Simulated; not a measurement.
This script for relaxations under a series of pressures of Ni, space group Im-3m with the program, Python API holds a mistake.

The script, `ni.py`:
```python
import dft as az
import numpy as np

def edges_and_angles(cell):
    cell = np.asarray(cell)
    a, b, c = np.linalg.norm(cell, axis=1)
    cosines = cell[1] @ cell[2] / (b * c), cell[0] @ cell[2] / (a * c), cell[0] @ cell[1] / (a * b)
    return (a, b, c, *np.degrees(np.arccos(cosines)))

crystal = (
    az.Lattice.bcc(2.767431)
    .space_group(229)
    .atom("Ni", [0.0, 0.0, 0.0])
    .primitive()
    .moments(Ni=1.5)
)

model = (
    crystal.calculation()
    .k_points(15, 15, 15)
    .occupations("Fermi-Dirac", width=0.1)
    .basis(650)
    .functional(az.Functional.R2SCAN)
    .spin(az.SpinTreatment.COLLINEAR)
)

rows = []
for pressure in [0, 2, 4, 6, 8]:
    res = model.relax(cell=True, pressure=pressure, max_steps=30).run(threads=1, backend="cpu")
    cell = res.lattice.cell_ang
    n_atoms = len(res.lattice.sites)
    volume = abs(np.linalg.det(cell)) / n_atoms
    enthalpy = res.report["free_energy_ev"] / n_atoms + pressure * volume / 160.21766
    rows.append((pressure, volume, enthalpy, *edges_and_angles(cell)))
    print(f"{pressure} GPa done: {volume:.4f} A^3/atom")

print(" P (GPa)  V (A^3/atom)  H (eV/atom)     a       b       c")
for row in rows:
    print("{:8.1f} {:12.4f} {:14.5f} {:7.4f} {:7.4f} {:7.4f}".format(*row[:6]))
p, v = np.array([row[0] for row in rows], float), np.array([row[1] for row in rows])
print("mean bulk modulus between rows (GPa):", np.round(-np.diff(p) / np.diff(np.log(v)), 1))
```

```console
$ python ni.py
Traceback (most recent call last):
  File "ni.py", line 20, in <module>
    .k_points(15, 15, 15)
     ^^^^^^^^
AttributeError: 'Calculation' object has no attribute 'k_points'. Did you mean: 'kpoints'?
```

Why does it end like this?

The fault: the chain has no step of that name. Mended:

```diff
--- before
+++ after
@@ -19,3 +19,3 @@
     crystal.calculation()
-    .k_points(15, 15, 15)
+    .kpoints(15, 15, 15)
     .occupations("Fermi-Dirac", width=0.1)
```

The mended script runs so:

```console
$ python ni.py
0 GPa done: 10.5974 A^3/atom
2 GPa done: 10.5022 A^3/atom
4 GPa done: 10.4120 A^3/atom
6 GPa done: 10.3252 A^3/atom
8 GPa done: 10.2422 A^3/atom
 P (GPa)  V (A^3/atom)  H (eV/atom)     a       b       c
     0.0      10.5974    -5845.19260  2.3967  2.3967  2.3967
     2.0      10.5022    -5845.06090  2.3895  2.3895  2.3895
     4.0      10.4120    -5844.93037  2.3826  2.3826  2.3826
     6.0      10.3252    -5844.80094  2.3760  2.3760  2.3760
     8.0      10.2422    -5844.67258  2.3696  2.3696  2.3696
mean bulk modulus between rows (GPa): [221.6 231.7 239.  247.7]
```

Reading the output:
- Total energies depend on the potentials; only differences at equal settings carry meaning.
- Other magnetic orders than the one started from may lie lower.
- At a fixed pressure a relaxation lowers the enthalpy F + PV, while F alone can rise.
- r2SCAN tends to overestimate the moments of itinerant magnets.
- This isn't the structure that Ni takes at ambient conditions.
- Symmetry holds the cell in this phase, whether or not it is the stable one at each pressure.
- Run time: 3.9 min on 1 thread of Arm Neoverse V1, with other jobs on the host, peak memory 0.46 GiB.
